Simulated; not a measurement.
# C on a Al(110) slab cut from the Fm-3m phase: a line through a two-coordinate scan, part 3 of 4

How does the energy of C on a Al(110) slab cut from the Fm-3m phase (4 atoms of substrate and one adsorbate in a 1 × 1 cell) vary with position of C5 along the second surface vector, from above Al4, at position of C5 along the first surface vector, from above Al4 = 0.500?

DFT PBE, scalar-relativistic, plane waves, PAW. The steps go on from the part before.

### Step 6. The run at (3/6, 3/10) of the map's two axes

Contents of input.yaml:

```yaml
crystal:
  lattice:
    - [2.8567582919, 0.0, 0.0]
    - [0.0, 4.0400663209, 0.0]
    - [0.0, 0.0, 19.7432786534]
  atoms:
    - { symbol: Al, position: [0.5, 0.5, 0.2026005949] }
    - { symbol: Al, position: [0.0, 0.0, 0.2749482111] }
    - { symbol: Al, position: [0.5, 0.5, 0.3495466412] }
    - { symbol: Al, position: [0.0, 0.0, 0.4175232897] }
    - { symbol: C, position: [0.5, 0.3, 0.4266506425] }
basis:
  ecutwfc: 420
kpoints:
  mp_grid: { grid: [9, 7, 1] }
hamiltonian:
  xc: pbe
  pseudopotentials: { kind: paw, paw: { folder: soft_1 } }
scf:
  occupations: { method: gaussian, width: 0.1 }
output:
  forces: true
  eigenvalues: true
relax:
  adjacent_minimum: "off"
  f_tol: 0.025
  max_steps: 16
  constraints: [{ sites: [0, 1, 2, 3] }, { sites: [4], fix: xy }]
efield:
  axis: 3
  dipole_correction: true
  ramp_width: 0.04
```

On the command line:

```
$ dft run input.yaml --threads 1 --pin off --max-ram 3072MiB --backend cpu --events-out ev --progress --plain --runs-dir out
```

What it wrote:

```text
Warning: RAYON_NUM_THREADS=1 ignored (pool sized by the plan → 1); use --threads N
Engine: dft, x86_64-unknown-linux-gnu
Pseudopotentials: kind: paw
Pseudopotential: Al, paw, valence charge 3, recommended cutoff 420 eV (normal), <dir>
Pseudopotential: C, paw, valence charge 4, recommended cutoff 420 eV (normal), <dir>
Functional definition: PBE
  parameter kappa = 0.804
  parameter beta = 0.06672455060314922
  exchange = pbe_x(kappa = kappa, mu = beta*pi^2/3)
  correlation = pbe_c(beta = beta)
Crystal: 5 atoms, lattice volume = 227.867 Å³
Basis set: ecut = 420 eV, 4481 PW (Γ), exchange–correlation on 40×60×270 points (8 copies of the dense FFT grid, shifted against one another)
Bands: 13, of which v1, the nominal top of the filled ones, is band 8 counted from 1 (7 counted from 0)
Symmetry: 2 space group operations
Space group: Pm (ITA 6), of the structure as read, at distance tolerance 6.1e-5 Å
k-points: 20 of 63 (time reversal used)
Non-local potential: Al, projectors of the file, l = 0: 2, l = 1: 2, l = 2: 1
Non-local potential: C, projectors of the file, l = 0: 2, l = 1: 2, l = 2: 1
PAW form: soft (Blöchl's): semilocal exchange-correlation on the pseudo side does not see the compensation charge
PAW one-centre angular grid: Al, 110 points (default); XC on 64 Gauss nodes
PAW one-centre angular grid: C, 110 points (default); XC on 64 Gauss nodes
Initial density: superposition of atomic densities (neutral atoms: chi_scale 0, normalization atom)
Initial wavefunctions: pseudopotential atomic-orbital guess
Functional: x = pbe(κ = 0.804, μ = 0.2195149727645171), c = pbe(β = 0.06672455060314922)
SCF iter   1: F=—  HF=-2402.639650 eV  |F-HF|=—  |Δ(HF+E_count)|=         —  Δρ=7.00e-2  dr2=3.91e1  ethr=3.10e-3  p=0.000 e·Å  D=2.60e-8 V/Å  ΔV_dip=-0.00 eV  dr2_dipole=7.18e0  V_vac-E_F(+/−)=7.29/7.29 eV  ⟨swp⟩=8.6  Hψ=2257  notcnv=0
efield: sawtooth ramp at fractional position 0.7946 (placed from the atoms, in the widest stretch of the axis that holds none; the zero of the levels goes with the place), width 0.0400; the density the first Hamiltonian is built on has a dipole p = 0.000 e·Å; the dipole correction subtracts the counter field D = 2.60e-8 V/Å, which shifts the + side's vacuum level by -0.00 eV against the − side's; the planar-averaged density in the ramp window peaks in size at 1.3e-7 e/Å³
preconditioner: auto → LDOS  [insulator: Δε(μ)=0.130 eV  Ē_g=7.074 eV  σ=0.100 eV  W_gap=0.54  n_scr=20 (ndim 8)  ℏωp=9.2 eV  f_vac=0.525  D(μ)=1.39/eV (n_scr^D=6)  ε∞_Penn≈2.7  β→1.0]
SCF iter   2: F=—  HF=-2414.910931 eV  |F-HF|=—  |Δ(HF+E_count)|=    1.23e1  Δρ=1.13e-1  dr2=3.10e2  ethr=3.10e-3  p=-0.424 e·Å  D=-3.37e-1 V/Å  ΔV_dip=6.65 eV  dr2_dipole=1.84e2  V_vac-E_F(+/−)=4.86/-1.78 eV  ⟨swp⟩=10.1  Hψ=1708  notcnv=0  defer=16  recentre
SCF iter   3: F=—  HF=-2397.586669 eV  |F-HF|=—  |Δ(HF+E_count)|=    1.73e1  Δρ=2.60e-2  dr2=8.26e0  ethr=3.10e-3  p=-0.064 e·Å  D=-5.08e-2 V/Å  ΔV_dip=1.00 eV  dr2_dipole=1.89e0  V_vac-E_F(+/−)=6.66/5.70 eV  ⟨swp⟩=6.8  Hψ=1433  notcnv=0  defer=8
SCF iter   4: F=—  HF=-2396.894294 eV  |F-HF|=—  |Δ(HF+E_count)|=   6.92e-1  Δρ=1.04e-2  dr2=1.12e0  ethr=3.10e-3  p=0.135 e·Å  D=1.07e-1 V/Å  ΔV_dip=-2.12 eV  dr2_dipole=2.14e-2  V_vac-E_F(+/−)=4.99/7.10 eV  ⟨swp⟩=3.9  Hψ=757  notcnv=0  defer=14
SCF iter   5: F=—  HF=-2396.752493 eV  |F-HF|=—  |Δ(HF+E_count)|=   1.42e-1  Δρ=3.91e-3  dr2=7.79e-2  ethr=3.10e-3  p=0.044 e·Å  D=3.48e-2 V/Å  ΔV_dip=-0.69 eV  dr2_dipole=4.35e-4  V_vac-E_F(+/−)=4.74/5.43 eV  ⟨swp⟩=2.5  Hψ=476  notcnv=0  defer=15
SCF iter   6: F=—  HF=-2396.735263 eV  |F-HF|=—  |Δ(HF+E_count)|=   1.72e-2  Δρ=6.57e-4  dr2=7.08e-3  ethr=4.87e-4  p=-0.025 e·Å  D=-1.97e-2 V/Å  ΔV_dip=0.39 eV  dr2_dipole=1.37e-3  V_vac-E_F(+/−)=4.73/4.34 eV  ⟨swp⟩=3.8  Hψ=515  notcnv=0  defer=15
SCF iter   7: F=—  HF=-2396.734231 eV  |F-HF|=—  |Δ(HF+E_count)|=   1.03e-3  Δρ=1.76e-4  dr2=2.98e-4  ethr=4.43e-5  p=-0.048 e·Å  D=-3.82e-2 V/Å  ΔV_dip=0.76 eV  dr2_dipole=1.29e-5  V_vac-E_F(+/−)=4.65/3.90 eV  ⟨swp⟩=2.8  Hψ=436  notcnv=0  defer=12
SCF iter   8: F=—  HF=-2396.734274 eV  |F-HF|=—  |Δ(HF+E_count)|=   4.31e-5  Δρ=5.29e-5  dr2=3.51e-5  ethr=1.86e-6  p=-0.051 e·Å  D=-4.08e-2 V/Å  ΔV_dip=0.81 eV  dr2_dipole=1.02e-5  V_vac-E_F(+/−)=4.65/3.85 eV  ⟨swp⟩=2.5  Hψ=460  notcnv=0  defer=12
SCF iter   9: F=-2396.734259 eV  HF=-2396.734267 eV  |F-HF|=8.12e-6  |Δ(HF+E_count)|=   6.71e-6  Δρ=1.99e-5  dr2=8.48e-6  ethr=9.77e-8  p=-0.052 e·Å  D=-4.11e-2 V/Å  ΔV_dip=0.81 eV  dr2_dipole=5.28e-6  V_vac-E_F(+/−)=4.66/3.85 eV  ⟨swp⟩=14.8  Hψ=2161  notcnv=0
SCF 1 converged in 9 iterations: F = -2396.734259 eV  dr2 = 8.48e-6
relax step   1: F+E_penalty+E_count = -2396.73425907 eV  Δ(F+E_penalty+E_count) = +0.000e0 eV  max|allowed force component| = 3.952e0 eV/Å  Δτ_max = 0.0000 Å  (9 SCF iters, dr2 threshold 1.56e-5 eV, accepted)
Initial density: handed on by an earlier stage of this run
Initial wavefunctions: those handed on with the density
iter 1 solved again at ethr=4.83e-4 eV; its pass at ethr=3.10e-3 eV (dr2=7.73e-2 eV) is discarded
SCF iter   1: F=—  HF=-2396.994085 eV  |F-HF|=—  |Δ(HF+E_count)|=         —  Δρ=4.09e-3  dr2=7.76e-2  ethr=4.83e-4  p=-0.052 e·Å  D=-4.11e-2 V/Å  ΔV_dip=0.81 eV  dr2_dipole=4.83e-3  V_vac-E_F(+/−)=4.64/3.83 eV  ⟨swp⟩=1.1  Hψ=1305  notcnv=0  defer=9
efield: sawtooth ramp at fractional position 0.7946 (handed on by an earlier solve), width 0.0400; the density the first Hamiltonian is built on has a dipole p = -0.052 e·Å; the dipole correction subtracts the counter field D = -4.11e-2 V/Å, which shifts the + side's vacuum level by +0.81 eV against the − side's; the planar-averaged density in the ramp window peaks in size at 2.5e-6 e/Å³
preconditioner: auto → LDOS  [metal: Δε(μ)=0.112 eV  Ē_g=6.794 eV  σ=0.100 eV  W_gap=0.49  n_scr=20 (ndim 8)  ℏωp=9.8 eV  f_vac=0.552  D(μ)=1.60/eV (n_scr^D=6)  β→1.0]
SCF iter   2: F=—  HF=-2396.988566 eV  |F-HF|=—  |Δ(HF+E_count)|=   5.52e-3  Δρ=3.38e-3  dr2=7.58e-2  ethr=4.83e-4  p=-0.088 e·Å  D=-6.95e-2 V/Å  ΔV_dip=1.37 eV  dr2_dipole=1.14e-2  V_vac-E_F(+/−)=5.20/3.83 eV  ⟨swp⟩=2.9  Hψ=562  notcnv=0  defer=9
SCF iter   3: F=—  HF=-2396.969681 eV  |F-HF|=—  |Δ(HF+E_count)|=   1.89e-2  Δρ=4.38e-4  dr2=1.96e-3  ethr=4.74e-4  p=-0.066 e·Å  D=-5.26e-2 V/Å  ΔV_dip=1.04 eV  dr2_dipole=5.67e-4  V_vac-E_F(+/−)=4.89/3.85 eV  ⟨swp⟩=2.2  Hψ=447  notcnv=0  defer=11
SCF iter   4: F=—  HF=-2396.969417 eV  |F-HF|=—  |Δ(HF+E_count)|=   2.64e-4  Δρ=6.79e-5  dr2=2.19e-5  ethr=1.22e-5  p=-0.068 e·Å  D=-5.43e-2 V/Å  ΔV_dip=1.07 eV  dr2_dipole=6.80e-9  V_vac-E_F(+/−)=4.91/3.84 eV  ⟨swp⟩=2.2  Hψ=394  notcnv=0  defer=11
SCF iter   5: F=-2396.969423 eV  HF=-2396.969424 eV  |F-HF|=1.50e-6  |Δ(HF+E_count)|=   7.67e-6  Δρ=1.83e-5  dr2=2.42e-6  ethr=1.37e-7  p=-0.068 e·Å  D=-5.44e-2 V/Å  ΔV_dip=1.07 eV  dr2_dipole=2.30e-7  V_vac-E_F(+/−)=4.91/3.84 eV  ⟨swp⟩=11.1  Hψ=1595  notcnv=0
SCF 2 converged in 5 iterations: F = -2396.969423 eV  dr2 = 2.42e-6
relax step   2: F+E_penalty+E_count = -2396.96942297 eV  Δ(F+E_penalty+E_count) = -2.352e-1 eV  max|allowed force component| = 2.155e0 eV/Å  Δτ_max = 0.0780 Å  (5 SCF iters, dr2 threshold 1.00e-4 eV, accepted)
iter 1 solved again at ethr=9.10e-4 eV; its pass at ethr=3.10e-3 eV (dr2=1.46e-1 eV) is discarded
SCF iter   1: F=—  HF=-2397.138289 eV  |F-HF|=—  |Δ(HF+E_count)|=         —  Δρ=5.32e-3  dr2=1.37e-1  ethr=9.10e-4  p=-0.068 e·Å  D=-5.44e-2 V/Å  ΔV_dip=1.07 eV  dr2_dipole=1.67e-5  V_vac-E_F(+/−)=4.87/3.79 eV  ⟨swp⟩=1.1  Hψ=1379  notcnv=0  defer=10
efield: sawtooth ramp at fractional position 0.7946 (handed on by an earlier solve), width 0.0400; the density the first Hamiltonian is built on has a dipole p = -0.068 e·Å; the dipole correction subtracts the counter field D = -5.44e-2 V/Å, which shifts the + side's vacuum level by +1.07 eV against the − side's; the planar-averaged density in the ramp window peaks in size at 1.7e-7 e/Å³
preconditioner: auto → LDOS  [metal: Δε(μ)=0.048 eV  Ē_g=6.717 eV  σ=0.100 eV  W_gap=0.27  n_scr=20 (ndim 8)  ℏωp=9.8 eV  f_vac=0.550  D(μ)=3.32/eV (n_scr^D=16)  β→1.0]
SCF iter   2: F=—  HF=-2397.108999 eV  |F-HF|=—  |Δ(HF+E_count)|=   2.93e-2  Δρ=3.78e-3  dr2=4.88e-2  ethr=8.55e-4  p=-0.095 e·Å  D=-7.53e-2 V/Å  ΔV_dip=1.49 eV  dr2_dipole=5.28e-3  V_vac-E_F(+/−)=5.28/3.80 eV  ⟨swp⟩=2.3  Hψ=514  notcnv=0  defer=10
SCF iter   3: F=—  HF=-2397.098011 eV  |F-HF|=—  |Δ(HF+E_count)|=   1.10e-2  Δρ=4.16e-4  dr2=8.04e-4  ethr=3.05e-4  p=-0.086 e·Å  D=-6.84e-2 V/Å  ΔV_dip=1.35 eV  dr2_dipole=1.78e-4  V_vac-E_F(+/−)=5.18/3.83 eV  ⟨swp⟩=2.7  Hψ=491  notcnv=0  defer=11
SCF iter   4: F=—  HF=-2397.097998 eV  |F-HF|=—  |Δ(HF+E_count)|=   1.36e-5  Δρ=1.37e-4  dr2=9.20e-5  ethr=6.25e-7  p=-0.089 e·Å  D=-7.05e-2 V/Å  ΔV_dip=1.39 eV  dr2_dipole=1.07e-5  V_vac-E_F(+/−)=5.21/3.82 eV  ⟨swp⟩=9.8  Hψ=1876  notcnv=0
SCF iter   5: F=-2397.098015 eV  HF=-2397.098017 eV  |F-HF|=2.20e-6  |Δ(HF+E_count)|=   1.93e-5  Δρ=2.87e-5  dr2=5.07e-6  ethr=5.75e-7  p=-0.089 e·Å  D=-7.07e-2 V/Å  ΔV_dip=1.40 eV  dr2_dipole=3.61e-7  V_vac-E_F(+/−)=5.22/3.82 eV  ⟨swp⟩=8.4  Hψ=1366  notcnv=0
SCF 3 converged in 5 iterations: F = -2397.098015 eV  dr2 = 5.07e-6
relax step   3: F+E_penalty+E_count = -2397.09801506 eV  Δ(F+E_penalty+E_count) = -1.286e-1 eV  max|allowed force component| = 4.377e-1 eV/Å  Δτ_max = 0.1043 Å  (5 SCF iters, dr2 threshold 1.00e-4 eV, accepted)
SCF iter   1: F=—  HF=-2397.112385 eV  |F-HF|=—  |Δ(HF+E_count)|=         —  Δρ=2.53e-3  dr2=4.66e-2  ethr=1.05e-3  p=-0.089 e·Å  D=-7.07e-2 V/Å  ΔV_dip=1.40 eV  dr2_dipole=4.95e-3  V_vac-E_F(+/−)=5.18/3.79 eV  ⟨swp⟩=2.7  Hψ=783  notcnv=0  defer=12
efield: sawtooth ramp at fractional position 0.7946 (handed on by an earlier solve), width 0.0400; the density the first Hamiltonian is built on has a dipole p = -0.089 e·Å; the dipole correction subtracts the counter field D = -7.07e-2 V/Å, which shifts the + side's vacuum level by +1.40 eV against the − side's; the planar-averaged density in the ramp window peaks in size at 2.1e-7 e/Å³
preconditioner: auto → LDOS  [metal: Δε(μ)=0.045 eV  Ē_g=6.717 eV  σ=0.100 eV  W_gap=0.25  n_scr=20 (ndim 8)  ℏωp=9.8 eV  f_vac=0.549  D(μ)=3.68/eV (n_scr^D=20)  β→1.0]
SCF iter   2: F=—  HF=-2397.107397 eV  |F-HF|=—  |Δ(HF+E_count)|=   4.99e-3  Δρ=1.54e-3  dr2=7.44e-3  ethr=2.91e-4  p=-0.097 e·Å  D=-7.72e-2 V/Å  ΔV_dip=1.52 eV  dr2_dipole=9.44e-4  V_vac-E_F(+/−)=5.33/3.80 eV  ⟨swp⟩=2.6  Hψ=587  notcnv=0  defer=10
SCF iter   3: F=—  HF=-2397.106144 eV  |F-HF|=—  |Δ(HF+E_count)|=   1.25e-3  Δρ=3.34e-4  dr2=6.57e-4  ethr=4.65e-5  p=-0.094 e·Å  D=-7.47e-2 V/Å  ΔV_dip=1.47 eV  dr2_dipole=3.06e-5  V_vac-E_F(+/−)=5.29/3.81 eV  ⟨swp⟩=2.2  Hψ=428  notcnv=0  defer=10
SCF iter   4: F=—  HF=-2397.106069 eV  |F-HF|=—  |Δ(HF+E_count)|=   7.47e-5  Δρ=1.12e-4  dr2=1.01e-4  ethr=4.11e-6  p=-0.095 e·Å  D=-7.56e-2 V/Å  ΔV_dip=1.49 eV  dr2_dipole=1.93e-5  V_vac-E_F(+/−)=5.30/3.81 eV  ⟨swp⟩=2.6  Hψ=418  notcnv=0  defer=10
SCF iter   5: F=-2397.106067 eV  HF=-2397.106071 eV  |F-HF|=4.65e-6  |Δ(HF+E_count)|=   1.79e-6  Δρ=2.76e-5  dr2=5.30e-6  ethr=7.48e-8  p=-0.095 e·Å  D=-7.58e-2 V/Å  ΔV_dip=1.50 eV  dr2_dipole=8.75e-7  V_vac-E_F(+/−)=5.31/3.81 eV  ⟨swp⟩=8.8  Hψ=1689  notcnv=0
SCF 4 converged in 5 iterations: F = -2397.106067 eV  dr2 = 5.30e-6
relax step   4: F+E_penalty+E_count = -2397.10606652 eV  Δ(F+E_penalty+E_count) = -8.051e-3 eV  max|allowed force component| = 1.977e-2 eV/Å  Δτ_max = 0.0366 Å  (5 SCF iters, dr2 threshold 1.20e-5 eV, accepted)
iter 1 solved again at ethr=3.19e-8 eV; its pass at ethr=3.10e-3 eV (dr2=5.11e-6 eV) is discarded
SCF iter   1: F=—  HF=-2397.106047 eV  |F-HF|=—  |Δ(HF+E_count)|=         —  Δρ=2.75e-5  dr2=5.11e-6  ethr=3.19e-8  p=-0.095 e·Å  D=-7.58e-2 V/Å  ΔV_dip=1.50 eV  dr2_dipole=8.32e-7  V_vac-E_F(+/−)=5.31/3.81 eV  ⟨swp⟩=1.0  Hψ=1000  notcnv=0
efield: sawtooth ramp at fractional position 0.7946 (handed on by an earlier solve), width 0.0400; the density the first Hamiltonian is built on has a dipole p = -0.095 e·Å; the dipole correction subtracts the counter field D = -7.58e-2 V/Å, which shifts the + side's vacuum level by +1.50 eV against the − side's; the planar-averaged density in the ramp window peaks in size at 1.8e-7 e/Å³
preconditioner: auto → LDOS  [metal: Δε(μ)=0.050 eV  Ē_g=6.737 eV  σ=0.100 eV  W_gap=0.28  n_scr=20 (ndim 8)  ℏωp=9.8 eV  f_vac=0.550  D(μ)=3.12/eV (n_scr^D=10)  β→1.0]
SCF iter   2: F=—  HF=-2397.106071 eV  |F-HF|=—  |Δ(HF+E_count)|=   2.44e-5  Δρ=1.03e-5  dr2=6.16e-7  ethr=3.19e-8  p=-0.096 e·Å  D=-7.58e-2 V/Å  ΔV_dip=1.50 eV  dr2_dipole=1.69e-7  V_vac-E_F(+/−)=5.31/3.81 eV  ⟨swp⟩=1.1  Hψ=259  notcnv=0
SCF iter   3: F=—  HF=-2397.106072 eV  |F-HF|=—  |Δ(HF+E_count)|=   2.38e-7  Δρ=5.35e-6  dr2=1.42e-7  ethr=6.25e-10  p=-0.095 e·Å  D=-7.58e-2 V/Å  ΔV_dip=1.50 eV  dr2_dipole=4.21e-10  V_vac-E_F(+/−)=5.31/3.81 eV  ⟨swp⟩=7.1  Hψ=1245  notcnv=0
SCF iter   4: F=-2397.106072 eV  HF=-2397.106072 eV  |F-HF|=4.48e-9  |Δ(HF+E_count)|=   3.94e-8  Δρ=4.81e-7  dr2=6.00e-10  ethr=6.25e-10  p=-0.096 e·Å  D=-7.58e-2 V/Å  ΔV_dip=1.50 eV  dr2_dipole=2.77e-13  V_vac-E_F(+/−)=5.31/3.81 eV  ⟨swp⟩=6.0  Hψ=1049  notcnv=0
SCF 5 converged in 4 iterations: F = -2397.106072 eV  dr2 = 6.00e-10
relax step   5: F+E_penalty+E_count = -2397.10607176 eV  Δ(F+E_penalty+E_count) = -5.249e-6 eV  max|allowed force component| = 1.796e-2 eV/Å  Δτ_max = 0.0000 Å  (4 SCF iters, accepted)
SCF converged after 4 iterations
Free energy (F): -2397.106072 eV
Harris-Foulkes:  -2397.106072 eV  (|F-HF|=4.48e-9)
Internal energy: -2397.090507 eV  (E = F + TS)
E sigma→0 (E₀):  -2397.098289 eV
Entropy (-TS):   -0.015565 eV (-3.113 meV/atom)
Fermi energy:    -0.537353 eV
Dipole field:    D = -0.075848 V/Å  (p = -0.095513 e·Å, saw-weighted, corrected)
Work function:   Φ+ = 5.3084 eV   Φ− = 3.8109 eV
Levels:          The Fermi level and band energies are counted from a zero that moves with the ramp; work functions are not
--- Per-component energies (eV) ---
  E_band       = -80.694406
  E_kinetic    = 170.798720
  E_local      = -3167.335962  (includes V_loc(G=0)·N_el)
  E_nonlocal   = 65.801003
  E_hartree    = 1520.535845
  E_xc         = -194.777559
  E_vxc        = -170.447740  (∫ρ·V_xc dr)
  E_paw        = -1977.328101  (= ΣΔE_a)
  E_vpaw       = -21.264128  (= ΣTr[D̂ρ^β])
  E_aug_tail   = 0.000007  (compensation charges beyond the density's cutoff)
  E_efield     = 0.003622  (sawtooth field / dipole correction)
  E_vefield    = 0.682306  (∫n·V_field dr)
  E_ewald      = 1185.211918
  E_smearing   = -0.015565  (= −TS)
  E_closure    = 0.000000  (closes the sum)
  Σ components = -2397.106072   (vs F -2397.106072, Δ=0.00e0)
--- Forces (eV/Å), atoms counted from 1 ---
  atom   1  Al     0.00000000    -0.02217473     0.39103398
  atom   2  Al     0.00000000    -0.36609424    -0.32340112
  atom   3  Al     0.00000000     0.41814437    -0.70791281
  atom   4  Al     0.00000000    -0.36034973     0.62229842
  atom   5  C      0.00000000     0.33045649     0.01795730
  max |Σ_I F_I| component: 2.42e-5 eV/Å
--- Band table (eV; the first three rows and the last of 20) ---
  k-point 0: bands = ["-12.8462", "-10.0098", "-6.7895", "-3.7746", "-3.3746", "-2.9910", "-1.4556", "-0.5992", "-0.0083", "0.2211", "1.9207", "2.6950", "3.2358"]
  k-point 1: bands = ["-12.7405", "-9.8569", "-6.7466", "-5.0921", "-3.4148", "-3.1026", "-1.4969", "-0.0517", "0.2417", "0.5747", "1.6597", "3.0208", "3.7272"]
  k-point 2: bands = ["-12.4690", "-9.4237", "-7.0894", "-5.9915", "-4.7113", "-3.1345", "-1.4978", "-0.1922", "0.2891", "1.4596", "2.6068", "3.5709", "4.1581"]
  k-point 19: bands = ["-10.2992", "-5.8456", "-5.2443", "-4.4536", "-3.7619", "-3.2160", "-2.4867", "-1.8038", "-1.4225", "-0.1415", "0.2023", "1.3614", "2.0131"]
--- Relaxed structure (5 steps of the walk, 5 accepted, 0 SCFs on fresh bases) ---
  F+E_penalty+E_count = -2397.10607176 eV   max|allowed force component| = 1.796e-2 eV/Å
  atoms:
    - { symbol: Al, position: [0.5, 0.49999999999999994, 0.20260059489999996] }
    - { symbol: Al, position: [0.0, 0.0, 0.27494821109999995] }
    - { symbol: Al, position: [0.5, 0.49999999999999994, 0.34954664119999995] }
    - { symbol: Al, position: [0.0, 0.0, 0.4175232897] }
    - { symbol: C, position: [0.5, 0.29999999999999993, 0.43773776061134206] }
```

Wall time 23 s (1 thread of Intel Xeon Platinum 8488C (Sapphire Rapids), shared host); peak memory 0.46 GiB.

Relaxation path:

| step | energy from step 1 (eV/cell) | largest force component (eV/Å) |
| --- | --- | --- |
| 1 | 0.0000 | 3.9524 |
| 2 | -0.2352 | 2.1549 |
| 3 | -0.3638 | 0.4377 |
| 4 | -0.3718 | 0.0198 |
| 5 | -0.3718 | 0.0180 |

Step 1 is the start.

Read from this run: work function 5.31 eV (top face), 3.81 eV (bottom face); dipole along +c -0.096 e·Å per cell.

### Step 7. Point (3/6, 4/10) of the map's two axes

Edit input.yaml of step 6 so:

```diff
@@ -10,3 +10,3 @@
     - { symbol: Al, position: [0.0, 0.0, 0.4175232897] }
-    - { symbol: C, position: [0.5, 0.3, 0.4266506425] }
+    - { symbol: C, position: [0.5, 0.4, 0.4415124125] }
 basis:
```

On the command line:

```
$ dft run input.yaml --threads 1 --pin off --max-ram 3072MiB --backend cpu --events-out ev --progress --plain --runs-dir out
```

What it wrote:

```text
[... 67 lines left out ...]
SCF 4 converged in 5 iterations: F = -2396.853266 eV  dr2 = 1.19e-8
relax step   4: F+E_penalty+E_count = -2396.85326591 eV  Δ(F+E_penalty+E_count) = -8.105e-5 eV  max|allowed force component| = 2.985e-3 eV/Å  Δτ_max = 0.0037 Å  (5 SCF iters, accepted)
SCF converged after 5 iterations
Free energy (F): -2396.853266 eV
Harris-Foulkes:  -2396.853266 eV  (|F-HF|=6.81e-9)
Internal energy: -2396.837488 eV  (E = F + TS)
E sigma→0 (E₀):  -2396.845377 eV
Entropy (-TS):   -0.015778 eV (-3.156 meV/atom)
Fermi energy:    -0.544783 eV
Dipole field:    D = -0.085123 V/Å  (p = -0.107192 e·Å, saw-weighted, corrected)
Work function:   Φ+ = 5.5043 eV   Φ− = 3.8237 eV
Levels:          The Fermi level and band energies are counted from a zero that moves with the ramp; work functions are not
--- Per-component energies (eV) ---
  E_band       = -81.659941
  E_kinetic    = 164.086349
  E_local      = -3083.736510  (includes V_loc(G=0)·N_el)
  E_nonlocal   = 65.204119
  E_hartree    = 1480.303644
  E_xc         = -192.900215
  E_vxc        = -168.028436  (∫ρ·V_xc dr)
  E_paw        = -1976.477407  (= ΣΔE_a)
  E_vpaw       = -20.407304  (= ΣTr[D̂ρ^β])
  E_aug_tail   = 0.000005  (compensation charges beyond the density's cutoff)
  E_efield     = 0.004562  (sawtooth field / dipole correction)
  E_vefield    = 0.613720  (∫n·V_field dr)
  E_ewald      = 1146.677965
  E_smearing   = -0.015778  (= −TS)
  E_closure    = 0.000000  (closes the sum)
  Σ components = -2396.853266   (vs F -2396.853266, Δ=0.00e0)
--- Forces (eV/Å), atoms counted from 1 ---
  atom   1  Al     0.00000000    -0.00733458     0.37916536
  atom   2  Al     0.00000000    -0.25530318    -0.11513966
  atom   3  Al     0.00000000     0.47775203    -1.60121405
  atom   4  Al     0.00000000     0.85632608     1.34013553
  atom   5  C      0.00000000    -1.07141027    -0.00298513
  max |Σ_I F_I| component: 3.80e-5 eV/Å
--- Band table (eV; the first three rows and the last of 20) ---
  k-point 0: bands = ["-12.8050", "-10.0292", "-6.8998", "-3.9550", "-3.4283", "-3.1900", "-1.6920", "-0.6990", "-0.1521", "0.7883", "1.4843", "2.5390", "3.0194"]
  k-point 1: bands = ["-12.6850", "-9.8742", "-6.8682", "-5.2876", "-3.6303", "-3.1088", "-1.6747", "-0.3687", "0.3568", "0.8174", "1.5530", "2.7943", "3.4389"]
  k-point 2: bands = ["-12.3686", "-9.4427", "-7.3526", "-5.9430", "-5.0905", "-3.0422", "-2.0205", "-0.2237", "0.8850", "1.3078", "2.1038", "3.4285", "4.1404"]
  k-point 19: bands = ["-10.1065", "-5.8605", "-5.2741", "-4.5430", "-3.7786", "-3.2702", "-2.6356", "-1.9610", "-1.2520", "-0.5035", "0.0965", "0.9045", "1.8972"]
--- Relaxed structure (4 steps of the walk, 4 accepted, 0 SCFs on fresh bases) ---
  F+E_penalty+E_count = -2396.85326591 eV   max|allowed force component| = 2.985e-3 eV/Å
  atoms:
    - { symbol: Al, position: [0.5, 0.49999999999999994, 0.20260059489999996] }
    - { symbol: Al, position: [0.0, 0.0, 0.27494821109999995] }
    - { symbol: Al, position: [0.5, 0.49999999999999994, 0.34954664119999995] }
    - { symbol: Al, position: [0.0, 0.0, 0.4175232897] }
    - { symbol: C, position: [0.5, 0.39999999999999997, 0.4446994163627047] }
```

Wall time 18 s (1 thread of Intel Xeon Platinum 8488C (Sapphire Rapids), shared host); peak memory 0.45 GiB.

The relaxation lowered the energy by 0.028 eV over 4 steps; the largest move was 0.06 Å.

Read from this run: work function 5.50 eV (top face), 3.82 eV (bottom face); dipole along +c -0.107 e·Å per cell.

[end of part 3 of 4]
